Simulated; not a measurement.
**AlGeF (triplet): PBE0, B3LYP, r2SCANh over a scan of the distance Al2–Ge3, cc-pVDZ**

Aim: run AlGeF (triplet) with these functionals over a scan of the distance Al2–Ge3, and hold them against the top wave-function level at the same points.

Computed with an electronic-structure code, Gaussian basis. Level: cc-pVDZ, all electrons in the functionals.

Plan: PBE0, B3LYP, r2SCANh, at 1.963 Å; 2.143 Å; 2.413 Å; 2.605 Å; 2.945 Å; 3.318 Å; 3.904 Å; 4.367 Å; 5.341 Å; 6.593 Å; 8.061 Å.

36 further runs of the same task are left out: 11 for a known fault of the program, 18 that didn't finish, 7 set aside as unsound or not needed.

## (1) The geometry

The geometry derives from a PBE0/def2-TZVP stationary point (not a proven minimum). One bond is set to the value named and the two fragments are kept rigid. No spin-orbit coupling is included. The filled d shell of Ge may be among the frozen orbitals whatever the setting's name suggests; the logs give the count.

3 atoms, charge 0, spin multiplicity 3.

Atoms are counted from 1 here; the program's logs count them from 0.

Bond lengths: F1–Al2 1.648 Å, Al2–Ge3 2.413 Å. Angles: F1–Al2–Ge3 180.0°.

No dispersion term is added. B3LYP takes the VWN-RPA correlation.

The geometry shown and the zero of energy belong to the point 2.413 Å. The yardstick, UCCSDT(Q), and other wave-function levels (R restricted, U unrestricted, valence and pair active spaces) come from earlier runs.

## (2) PBE0, 1.963 Å

The input, in.yaml:

```yaml
crystal:
  periodic: [false, false, false]
  atoms:
    - {symbol: F, position_ang: [0.000000, 0.000000, -1.753133]}
    - {symbol: Al, position_ang: [0.000000, 0.000000, -0.104933]}
    - {symbol: Ge, position_ang: [0.000000, 0.000000, 1.858067]}
basis:
  gaussian: {orbitals: cc-pVDZ}
magnetization: {spin_polarized: true, initial_magnetization: 2}
hamiltonian: {xc: {name: PBE0}}
output: {forces: true, orbitals: {seedname: orbitals}}
```

The run is started by

```console
$ dft run in.yaml --threads 1 --pin off --events-out ev --progress --plain --max-ram 2393MiB
```

Standard output (excerpt; [...] marks lines left out):

```text
Functional definition: PBE0
  name "PBE0"
  cite "Adamo & Barone, J. Chem. Phys. 110, 6158 (1999) doi:10.1063/1.478522"
  cite "Perdew, Burke & Ernzerhof, Phys. Rev. Lett. 77, 3865 (1996) doi:10.1103/PhysRevLett.77.3865"
  parent pbe
[...]
638 factors; integrals over basis functions are off by at most 9.8e-4 eV
[...]
mean field -65817.27449470 eV, -2418.7402251292 hartree, gradient 1.6e-5 eV, S^2 2.004542; 1 other end points of the search recorded, 0 dependent functions left out
[...]
reference -65817.27452111 eV, -2418.7402260999 hartree; 28, 26 occupied and 31, 33 virtual orbitals, 638 factors
Total energy: -65817.27452111 eV, -2418.7402260999 hartree
Atom 0 at     0.000000     0.000000    -1.753133 Å, force     0.000000    -0.000000    -1.455300 eV/Å
Atom 1 at     0.000000     0.000000    -0.104933 Å, force    -0.000000     0.000000    -8.044003 eV/Å
Atom 2 at     0.000000     0.000000     1.858067 Å, force    -0.000000     0.000000     9.499304 eV/Å
Dipole moment:     0.000000    -0.000000    -0.013485 e Å
```

Wall time 2.7 s (1 thread of Intel Xeon Platinum 8488C, shared host).

From the report: ⟨S²⟩ of the determinant 2.005 (pure triplet: 2.00).

The fields below are evaluated on a grid from the run's orbitals.

Frontier orbitals at PBE0/cc-pVDZ (alpha spin), with the share of their density that lies nearest to each atom:

| orbital | energy (eV) | lies on |
| --- | --- | --- |
| HOMO | -6.63 | Ge3 70 %; Al2 28 % |
| LUMO | -1.27 | Al2 47 %; Ge3 34 %; F1 19 % |

ELF in a plane through or near 3 of the atoms.

Ten even steps from '0' (0.00) to '9' (0.95):
```
0000000000000000000000000000
0000000000000121111111100000
0000000000001343322233321000
0000000000002466544456653100
0000000000002476654567764300
0000001233212478765567887510
0000014566421147863346898730
0000136888620014751113899841
0000148878713742534652699952
0000248824715772326473699952
0000248813816672326473699952
0000148988713752535752699952
0000136788620114752223899841
0000014566421257863346898730
0000001233212478765567887510
0000000000002477654567764200
0000000000002466544456553200
0000000000001343222233321000
0000000000000111111111100000
0000000000000000000000000000
```
The map spans 8.9 Å across and 5.2 Å up, centred on the molecule. Atoms in the plane (x, y in Å): F1 (-1.8, 0.0), Al2 (-0.1, 0.0), Ge3 (1.9, 0.0).

On the surface of density 0.002 e/bohr³ the electrostatic potential runs from -1.08 V near F1 to 1.96 V near Al2.

The spin density lies nearest to Ge3 69 %; Al2 29 %.

## (3) PBE0, 2.143 Å

The input, in.yaml:

```yaml
crystal:
  periodic: [false, false, false]
  atoms:
    - {symbol: F, position_ang: [0.000000, 0.000000, -1.813133]}
    - {symbol: Al, position_ang: [0.000000, 0.000000, -0.164933]}
    - {symbol: Ge, position_ang: [0.000000, 0.000000, 1.978067]}
basis:
  gaussian: {orbitals: cc-pVDZ}
magnetization: {spin_polarized: true, initial_magnetization: 2}
hamiltonian: {xc: {name: PBE0}}
output: {orbitals: {seedname: orbitals}}
```

The command is unchanged.

Standard output (excerpt; [...] marks lines left out):

```text
Functional definition: PBE0
  name "PBE0"
  cite "Adamo & Barone, J. Chem. Phys. 110, 6158 (1999) doi:10.1063/1.478522"
  cite "Perdew, Burke & Ernzerhof, Phys. Rev. Lett. 77, 3865 (1996) doi:10.1103/PhysRevLett.77.3865"
  parent pbe
[...]
638 factors; integrals over basis functions are off by at most 9.4e-4 eV
[...]
mean field -65818.43957066 eV, -2418.7830408811 hartree, gradient 7.7e-5 eV, S^2 2.004301; 0 other end points of the search recorded, 0 dependent functions left out
reference -65818.43959711 eV, -2418.7830418529 hartree; 28, 26 occupied and 31, 33 virtual orbitals, 638 factors
Total energy: -65818.43959711 eV, -2418.7830418529 hartree
```

It took 2.7 s on 1 thread of Intel Xeon Platinum 8488C, shared host.

From the report: ⟨S²⟩ of the determinant 2.004 (pure triplet: 2.00).

Orbitals, density, ELF and potential are computed afterwards from the orbital file.

Frontier orbitals at PBE0/cc-pVDZ (alpha spin), with the share of their density that lies nearest to each atom:

```
orbital  energy (eV)                      lies on
   HOMO        -6.24           Ge3 68 %; Al2 31 %
   LUMO        -1.50  Al2 47 %; Ge3 36 %; F1 17 %
```

ELF in a plane through or near 3 of the atoms.

Ten even steps from '0' (0.00) to '9' (0.91):
```
0000000000000000000000000000
0000000000001122111111100000
0000000000002344322334321000
0000000000012566544566643100
0000000000012577645577754200
0000001233212588765568886410
0000023566421258854346898620
0000036888710015842123699730
0000157988814832623652599831
0000158926827762625563399841
0000158915827562526463399941
0000157988815842623752499831
0000036788710115842223699730
0000023566421258854346898620
0000001233212588765568886410
0000000000012577645677764200
0000000000012566544566643100
0000000000002344322333321000
0000000000001122111111100000
0000000000000000000000000000
```
The map spans 9.2 Å across and 5.2 Å up, centred on the molecule. Atoms in the plane (x, y in Å): F1 (-1.8, 0.0), Al2 (-0.2, 0.0), Ge3 (2.0, 0.0).

On the surface of density 0.002 e/bohr³ the electrostatic potential runs from -1.04 V near F1 to 2.00 V near Al2.

The spin density lies nearest to Ge3 67 %; Al2 31 %.

## (4) PBE0, 2.413 Å

The input, in.yaml:

```yaml
crystal:
  periodic: [false, false, false]
  atoms:
    - {symbol: F, position_ang: [0.000000, 0.000000, -1.903100]}
    - {symbol: Al, position_ang: [0.000000, 0.000000, -0.254900]}
    - {symbol: Ge, position_ang: [0.000000, 0.000000, 2.158000]}
basis:
  gaussian: {orbitals: cc-pVDZ}
magnetization: {spin_polarized: true, initial_magnetization: 2}
hamiltonian: {xc: {name: PBE0}}
output: {orbitals: {seedname: orbitals}}
```

Launched as before.

Standard output (excerpt; [...] marks lines left out):

```text
Functional definition: PBE0
  name "PBE0"
  cite "Adamo & Barone, J. Chem. Phys. 110, 6158 (1999) doi:10.1063/1.478522"
  cite "Perdew, Burke & Ernzerhof, Phys. Rev. Lett. 77, 3865 (1996) doi:10.1103/PhysRevLett.77.3865"
  parent pbe
[...]
638 factors; integrals over basis functions are off by at most 7.2e-4 eV
[...]
mean field -65818.90050818 eV, -2418.7999800225 hartree, gradient 8.5e-6 eV, S^2 2.003816; 0 other end points of the search recorded, 0 dependent functions left out
reference -65818.90053491 eV, -2418.7999810049 hartree; 28, 26 occupied and 31, 33 virtual orbitals, 638 factors
Total energy: -65818.90053491 eV, -2418.7999810049 hartree
```

Run time: 2.2 s. Hardware: 1 thread of Intel Xeon Platinum 8488C, shared host.

From the report: ⟨S²⟩ of the determinant 2.004 (pure triplet: 2.00).

The fields below are evaluated on a grid from the run's orbitals.

Frontier orbitals at PBE0/cc-pVDZ (alpha spin), with the share of their density that lies nearest to each atom:

| orbital | energy (eV) | lies on |
| --- | --- | --- |
| HOMO | -5.81 | Ge3 77 %; Al2 22 % |
| LUMO | -1.86 | Ge3 45 %; Al2 40 %; F1 15 % |

ELF in a plane through or near 3 of the atoms.

Ten even steps from '0' (0.00) to '9' (0.86):
```
0000000000000000000110000000
0000000000001222111222210000
0000000000003554323454431000
0000000000004687444677652100
0000000000014787545788763100
0000001233213699666678985200
0000013666421279765446897410
0000136898720117852223688510
0000147989817823732772479610
0000258928819741732653379720
0000258918819541732534379720
0000147999817823732772479610
0000136898621127852223688510
0000013666421379765446897410
0000001233213699666678985200
0000000000014788545788763100
0000000000004676444677652100
0000000000003554323454431000
0000000000001222111222110000
0000000000000000000110000000
```
The map spans 9.5 Å across and 5.2 Å up, centred on the molecule. Atoms in the plane (x, y in Å): F1 (-1.9, 0.0), Al2 (-0.3, 0.0), Ge3 (2.2, 0.0).

On the surface of density 0.002 e/bohr³ the electrostatic potential runs from -1.01 V near F1 to 2.07 V near Al2.

The spin density lies nearest to Ge3 77 %; Al2 22 %.

## (5) PBE0, 2.605 Å

The input, in.yaml:

```yaml
crystal:
  periodic: [false, false, false]
  atoms:
    - {symbol: F, position_ang: [0.000000, 0.000000, -1.967133]}
    - {symbol: Al, position_ang: [0.000000, 0.000000, -0.318933]}
    - {symbol: Ge, position_ang: [0.000000, 0.000000, 2.286067]}
basis:
  gaussian: {orbitals: cc-pVDZ}
magnetization: {spin_polarized: true, initial_magnetization: 2}
hamiltonian: {xc: {name: PBE0}}
output: {forces: true, orbitals: {seedname: orbitals}}
```

Same command.

Standard output:

```text
Functional definition: PBE0
  name "PBE0"
  cite "Adamo & Barone, J. Chem. Phys. 110, 6158 (1999) doi:10.1063/1.478522"
  cite "Perdew, Burke & Ernzerhof, Phys. Rev. Lett. 77, 3865 (1996) doi:10.1103/PhysRevLett.77.3865"
  parent pbe
  parameter a = 0.25
  parameter kappa = 0.804
  parameter beta = 0.06672455060314922
  exchange = (1 - a)*pbe_x(kappa = kappa, mu = beta*pi^2/3) + a*exact_x
  correlation = pbe_c(beta = beta)
640 factors; integrals over basis functions are off by at most 7.7e-4 eV
mean field evaluation 1: about -65816.8755 eV, gradient 2.4e1 eV
mean field evaluation 2: about -65811.3375 eV, gradient 4.8e1 eV
mean field evaluation 4: about -65818.7433 eV, gradient 1.6e0 eV
mean field evaluation 8: about -65818.7986 eV, gradient 8.2e-2 eV
mean field evaluation 16: about -65818.7987 eV, gradient 2.8e-5 eV
mean field -65818.79866708 eV, -2418.7962374313 hartree, gradient 2.9e-5 eV, S^2 2.004057; 0 other end points of the search recorded, 0 dependent functions left out
the calculation of the forces begins
reference -65818.79869417 eV, -2418.7962384268 hartree; 28, 26 occupied and 31, 33 virtual orbitals, 640 factors
Total energy: -65818.79869417 eV, -2418.7962384268 hartree
Atom 0 at     0.000000     0.000000    -1.967133 Å, force    -0.000000     0.000000    -1.367269 eV/Å
Atom 1 at     0.000000     0.000000    -0.318933 Å, force     0.000000    -0.000000     2.340829 eV/Å
Atom 2 at     0.000000     0.000000     2.286067 Å, force     0.000000    -0.000000    -0.973560 eV/Å
Dipole moment:     0.000000    -0.000000     0.002548 e Å
```

It took 2.6 s on 1 thread of Intel Xeon Platinum 8488C, shared host.

From the report: ⟨S²⟩ of the determinant 2.004 (pure triplet: 2.00).

From 2.413 Å: +9.8 kJ/mol.

## (6) PBE0, 2.945 Å

The input, in.yaml:

```yaml
crystal:
  periodic: [false, false, false]
  atoms:
    - {symbol: F, position_ang: [0.000000, 0.000000, -2.080467]}
    - {symbol: Al, position_ang: [0.000000, 0.000000, -0.432267]}
    - {symbol: Ge, position_ang: [0.000000, 0.000000, 2.512733]}
basis:
  gaussian: {orbitals: cc-pVDZ}
magnetization: {spin_polarized: true, initial_magnetization: 2}
hamiltonian: {xc: {name: PBE0}}
output: {orbitals: {seedname: orbitals}}
```

The command is unchanged.

Standard output (excerpt; [...] marks lines left out):

```text
Functional definition: PBE0
  name "PBE0"
  cite "Adamo & Barone, J. Chem. Phys. 110, 6158 (1999) doi:10.1063/1.478522"
  cite "Perdew, Burke & Ernzerhof, Phys. Rev. Lett. 77, 3865 (1996) doi:10.1103/PhysRevLett.77.3865"
  parent pbe
[...]
640 factors; integrals over basis functions are off by at most 8.3e-4 eV
[...]
mean field -65818.37989299 eV, -2418.7808477673 hartree, gradient 3.8e-5 eV, S^2 2.006055; 1 other end points of the search recorded, 0 dependent functions left out
reference -65818.37992080 eV, -2418.7808487893 hartree; 28, 26 occupied and 31, 33 virtual orbitals, 640 factors
Total energy: -65818.37992080 eV, -2418.7808487893 hartree
```

Run time: 2.7 s. Hardware: 1 thread of Intel Xeon Platinum 8488C, shared host.

From the report: ⟨S²⟩ of the determinant 2.006 (pure triplet: 2.00).

From 2.413 Å: +50.2 kJ/mol.

Orbitals, density, ELF and potential are computed afterwards from the orbital file.

Frontier orbitals at PBE0/cc-pVDZ (alpha spin), with the share of their density that lies nearest to each atom:

```
orbital  energy (eV)                     lies on
 HOMO-1        -5.34          Ge3 89 %; Al2 11 %
   HOMO        -5.34          Ge3 89 %; Al2 11 %
   LUMO        -2.53  Ge3 64 %; Al2 28 %; F1 9 %
```

ELF in a plane through or near 3 of the atoms.

Values, 10 rows by 14 columns:
```
0.00 0.00 0.00 0.00 0.00 0.01 0.06 0.08 0.04 0.09 0.17 0.12 0.02 0.00
0.00 0.00 0.00 0.00 0.00 0.04 0.43 0.57 0.19 0.31 0.57 0.48 0.16 0.01
0.00 0.00 0.00 0.03 0.08 0.08 0.56 0.86 0.36 0.51 0.78 0.73 0.31 0.03
0.00 0.00 0.01 0.38 0.59 0.34 0.19 0.79 0.62 0.47 0.41 0.61 0.49 0.05
0.00 0.00 0.06 0.74 0.77 0.46 0.71 0.14 0.74 0.17 0.63 0.24 0.48 0.05
0.00 0.00 0.08 0.80 0.19 0.46 0.70 0.29 0.75 0.17 0.42 0.26 0.46 0.05
0.00 0.00 0.03 0.60 0.79 0.43 0.12 0.34 0.70 0.30 0.26 0.38 0.51 0.05
0.00 0.00 0.00 0.16 0.30 0.18 0.50 0.92 0.50 0.57 0.71 0.76 0.41 0.04
0.00 0.00 0.00 0.01 0.03 0.05 0.54 0.79 0.30 0.45 0.74 0.66 0.26 0.02
0.00 0.00 0.00 0.00 0.00 0.03 0.23 0.27 0.10 0.19 0.37 0.29 0.07 0.00
```
The map spans 10.2 Å across and 5.2 Å up, centred on the molecule. Atoms in the plane (x, y in Å): F1 (-2.1, 0.0), Al2 (-0.4, 0.0), Ge3 (2.5, 0.0).

log10 of the density (e/Å³) in the same plane.

Ten even steps from ' ' (-4.0) to '@' (2.1):
```
                  ....::::::::::::::::::::::::::....    
                ....::::::::::::::------------::::....  
            ....::::::--------------------------::::..  
          ..::::----------====------==========----::::..
          ..::--------========================----::::..
        ..::--========================++++++====----::..
        ::--==++++++++++++++++++====++++++++++====--::..
      ..::==++******++++++++++++++++++******++++==--::..
      ..--==**######****%%##**++++++**##%%%%**++==--::..
      ..--==**##%%%%**##@@%%**++++++**%%@@@@**++==----..
      ..--==**##%%%%**##@@%%**++++++**%%@@@@**++==----..
      ..--==**######****####**++++++**##%%%%**++==--::..
      ..::==++******++++****++++++++++**##**++++==--::..
        ::--==++++++++++++++++++====++++**++++====--::..
        ..::--========================++++++====----::..
          ..::--------========================----::::..
          ..::::----------====------==========----::::..
            ....::::::--------------------------::::..  
                ....::::::::::::::::----------::::....  
                  ......::::::::::::::::::::::::....    
```
The map spans 10.2 Å across and 5.2 Å up, centred on the molecule. Atoms in the plane (x, y in Å): F1 (-2.1, 0.0), Al2 (-0.4, 0.0), Ge3 (2.5, 0.0).

On the surface of density 0.002 e/bohr³ the electrostatic potential runs from -0.99 V near F1 to 2.15 V near Al2.

The spin density lies nearest to Ge3 90 %; Al2 9 %.

## (7) PBE0, 3.318 Å

The input, in.yaml:

```yaml
crystal:
  periodic: [false, false, false]
  atoms:
    - {symbol: F, position_ang: [0.000000, 0.000000, -2.204800]}
    - {symbol: Al, position_ang: [0.000000, 0.000000, -0.556600]}
    - {symbol: Ge, position_ang: [0.000000, 0.000000, 2.761400]}
basis:
  gaussian: {orbitals: cc-pVDZ}
magnetization: {spin_polarized: true, initial_magnetization: 2}
hamiltonian: {xc: {name: PBE0}}
output: {orbitals: {seedname: orbitals}}
```

Launched as before.

Standard output (excerpt; [...] marks lines left out):

```text
Functional definition: PBE0
  name "PBE0"
  cite "Adamo & Barone, J. Chem. Phys. 110, 6158 (1999) doi:10.1063/1.478522"
  cite "Perdew, Burke & Ernzerhof, Phys. Rev. Lett. 77, 3865 (1996) doi:10.1103/PhysRevLett.77.3865"
  parent pbe
[...]
640 factors; integrals over basis functions are off by at most 8.6e-4 eV
[...]
mean field -65817.96667074 eV, -2418.7656621294 hartree, gradient 4.8e-6 eV, S^2 2.006633; 1 other end points of the search recorded, 0 dependent functions left out
reference -65817.96669877 eV, -2418.7656631597 hartree; 28, 26 occupied and 31, 33 virtual orbitals, 640 factors
Total energy: -65817.96669877 eV, -2418.7656631597 hartree
```

It took 2.4 s on 1 thread of Intel Xeon Platinum 8488C, shared host.

From the report: ⟨S²⟩ of the determinant 2.007 (pure triplet: 2.00).

From 2.413 Å: +90.1 kJ/mol.

Orbitals, density, ELF and potential are computed afterwards from the orbital file.

Frontier orbitals at PBE0/cc-pVDZ (alpha spin), with the share of their density that lies nearest to each atom:

```csv
orbital,energy (eV),lies on
HOMO,-5.23,Ge3 94 %
LUMO,-2.84,Ge3 75 %; Al2 20 %
```

ELF in a plane through or near 3 of the atoms.

Ten even steps from '0' (0.00) to '9' (0.96):
```
0000000000000100000122100000
0000000000013431001344320000
0000000000026763012466641000
0000000000027995113688752000
0000000000027996113788862000
0000001232127998224777773000
0000013565312699324544563000
0000025787400169423212243000
0000036878427329522165233000
0000047828546519521356323000
0000047818554518521346323000
0000036888427329522265233000
0000025787401169423222343000
0000013565312699324544563000
0000001232127998224777773000
0000000000027996113788862000
0000000000027985113688752000
0000000000026763012466641000
0000000000013331001344320000
0000000000000000000122100000
```
The map spans 10.7 Å across and 5.2 Å up, centred on the molecule. Atoms in the plane (x, y in Å): F1 (-2.2, 0.0), Al2 (-0.6, 0.0), Ge3 (2.8, 0.0).

On the surface of density 0.002 e/bohr³ the electrostatic potential runs from -1.02 V near F1 to 2.09 V near Al2.

The spin density lies nearest to Ge3 95 %.

## (8) PBE0, 3.904 Å

The input, in.yaml:

```yaml
crystal:
  periodic: [false, false, false]
  atoms:
    - {symbol: F, position_ang: [0.000000, 0.000000, -2.400133]}
    - {symbol: Al, position_ang: [0.000000, 0.000000, -0.751933]}
    - {symbol: Ge, position_ang: [0.000000, 0.000000, 3.152067]}
basis:
  gaussian: {orbitals: cc-pVDZ}
magnetization: {spin_polarized: true, initial_magnetization: 2}
hamiltonian: {xc: {name: PBE0}}
output: {orbitals: {seedname: orbitals}}
```

Same command.

Standard output (excerpt; [...] marks lines left out):

```text
Functional definition: PBE0
  name "PBE0"
  cite "Adamo & Barone, J. Chem. Phys. 110, 6158 (1999) doi:10.1063/1.478522"
  cite "Perdew, Burke & Ernzerhof, Phys. Rev. Lett. 77, 3865 (1996) doi:10.1103/PhysRevLett.77.3865"
  parent pbe
[...]
640 factors; integrals over basis functions are off by at most 8.8e-4 eV
[...]
mean field -65817.61688968 eV, -2418.7528079128 hartree, gradient 7.3e-7 eV, S^2 2.004507; 1 other end points of the search recorded, 0 dependent functions left out
reference -65817.61691783 eV, -2418.7528089472 hartree; 28, 26 occupied and 31, 33 virtual orbitals, 640 factors
Total energy: -65817.61691783 eV, -2418.7528089472 hartree
```

Wall time 4.4 s (1 thread of Intel Xeon Platinum 8488C, shared host).

From the report: ⟨S²⟩ of the determinant 2.005 (pure triplet: 2.00).

From 2.413 Å: +123.9 kJ/mol.

## (9) PBE0, 4.367 Å

The input, in.yaml:

```yaml
crystal:
  periodic: [false, false, false]
  atoms:
    - {symbol: F, position_ang: [0.000000, 0.000000, -2.554467]}
    - {symbol: Al, position_ang: [0.000000, 0.000000, -0.906267]}
    - {symbol: Ge, position_ang: [0.000000, 0.000000, 3.460733]}
basis:
  gaussian: {orbitals: cc-pVDZ}
magnetization: {spin_polarized: true, initial_magnetization: 2}
hamiltonian: {xc: {name: PBE0}}
output: {orbitals: {seedname: orbitals}}
```

The command is unchanged.

Standard output (excerpt; [...] marks lines left out):

```text
Functional definition: PBE0
  name "PBE0"
  cite "Adamo & Barone, J. Chem. Phys. 110, 6158 (1999) doi:10.1063/1.478522"
  cite "Perdew, Burke & Ernzerhof, Phys. Rev. Lett. 77, 3865 (1996) doi:10.1103/PhysRevLett.77.3865"
  parent pbe
[...]
640 factors; integrals over basis functions are off by at most 8.8e-4 eV
[...]
mean field -65817.50375243 eV, -2418.7486501956 hartree, gradient 8.1e-6 eV, S^2 2.003521; 2 other end points of the search recorded, 0 dependent functions left out
reference -65817.50378130 eV, -2418.7486512562 hartree; 28, 26 occupied and 31, 33 virtual orbitals, 640 factors
Total energy: -65817.50378130 eV, -2418.7486512562 hartree
```

Run time: 8.5 s. Hardware: 1 thread of Intel Xeon Platinum 8488C, shared host.

From the report: ⟨S²⟩ of the determinant 2.004 (pure triplet: 2.00).

From 2.413 Å: +134.8 kJ/mol.

## (10) PBE0, 5.341 Å

The input, in.yaml:

```yaml
crystal:
  periodic: [false, false, false]
  atoms:
    - {symbol: F, position_ang: [0.000000, 0.000000, -2.879133]}
    - {symbol: Al, position_ang: [0.000000, 0.000000, -1.230933]}
    - {symbol: Ge, position_ang: [0.000000, 0.000000, 4.110067]}
basis:
  gaussian: {orbitals: cc-pVDZ}
magnetization: {spin_polarized: true, initial_magnetization: 2}
hamiltonian: {xc: {name: PBE0}}
output: {orbitals: {seedname: orbitals}}
```

Launched as before.

Standard output (excerpt; [...] marks lines left out):

```text
Functional definition: PBE0
  name "PBE0"
  cite "Adamo & Barone, J. Chem. Phys. 110, 6158 (1999) doi:10.1063/1.478522"
  cite "Perdew, Burke & Ernzerhof, Phys. Rev. Lett. 77, 3865 (1996) doi:10.1103/PhysRevLett.77.3865"
  parent pbe
[...]
640 factors; integrals over basis functions are off by at most 8.8e-4 eV
[...]
mean field -65817.43042010 eV, -2418.7459552822 hartree, gradient 1.2e-6 eV, S^2 2.002992; 2 other end points of the search recorded, 0 dependent functions left out
reference -65817.43045054 eV, -2418.7459564008 hartree; 28, 26 occupied and 31, 33 virtual orbitals, 640 factors
Total energy: -65817.43045054 eV, -2418.7459564008 hartree
```

Wall time 8.5 s (1 thread of Intel Xeon Platinum 8488C, shared host).

From the report: ⟨S²⟩ of the determinant 2.003 (pure triplet: 2.00).

From 2.413 Å: +141.8 kJ/mol.

(Continued in part 2 of 3.)
